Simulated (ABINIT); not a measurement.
Wanted: the native input for an ABINIT 10.8.3 (patched build) run.

```
Task                                            : single point
Functional                                      : PBE
Potentials or basis                             : JTH PAW PBE v2.0
Cutoff                                          : 626 eV
k mesh                                          : 10 × 10 × 10
Occupations                                     : fermi-dirac, width 0.05 eV
Spin                                            : no spin polarisation
Fine-grid cutoff                                : 1224.51 eV
Exchange and correlation inside the PAW spheres : full angular mesh (pawxcdev 0, this build's default; the released program takes 1)
```

Crystal: Sc2CO.

```xyz
4
Lattice="1.6214 0.9361 5.2901 -1.6214 0.9361 5.2901 0.0000 -1.8722 5.2901" Properties=species:S:1:pos:R:3 pbc="T T T"
Sc    0.0058    0.0285   11.9674
Sc    0.0332    0.0006    3.8970
O     0.0081    0.0087    0.0183
C    -0.0292    0.0451    7.9280
```

The cell comes from a database or a generator and needn't be the stable form of this composition.

The cell isn't the ideal one: atoms moved at random, drawn with an rms of 0.05 Å.

These files were run (other wordings do the same):

run.abi

```
# Pseudopotentials
pp_dirpath "./"
pseudos "Sc.GGA_PBE-JTH.xml, O.GGA_PBE-JTH.xml, C.GGA_PBE-JTH.xml"

# Structure
acell 5.6115933961 5.6115933961 5.6115933961 Angstrom
rprim
     0.2889356103     0.1668170524     0.9427026488
    -0.2889356103     0.1668170524     0.9427026488
     0.0000000000    -0.3336341048     0.9427026488
ntypat 3
znucl 21 8 6
natom 4
typat 1 1 2 3
xred
     0.7609490000     0.7573520000     0.7439470000
     0.2559090000     0.2354190000     0.2453430000
     0.0051960000     0.0001980000    -0.0019270000
     0.4985820000     0.5165750000     0.4835070000
chkprim 0
chksymtnons 0
tolsym 1.0e-6

# Plane-wave basis
ecut 23.0
pawecutdg 45.0

# k points
kptopt 1
ngkpt 10 10 10
nshiftk 1
shiftk 0.0 0.0 0.0

# Exchange and correlation
ixc 11

# Bands and occupations
nband 20
occopt 3
tsmear 0.00183747

# SCF cycle
nstep 100
tolvrs 1.0e-9

# Output
iomode 3
prtwf 0
prtden 0
prteig 0
prtebands 0
enunit 2
```

Potentials or basis: JTH PAW PBE v2.0.

Run with:

```sh
$ abinit run.abi > log 2>&1
```

It gave:

```
Pressure                                              : 1.2 GPa
Largest force                                         : 0.476 eV/Å
Band gap on the k mesh                                : none (metal or under the smearing width)
Valence electrons inside the program's atomic spheres : Sc 9.32, 9.31; O 4.53; C 2.42
```

Wall time 36 min on 1 thread of Arm Neoverse V1, with other jobs on the host, peak memory 0.76 GiB.
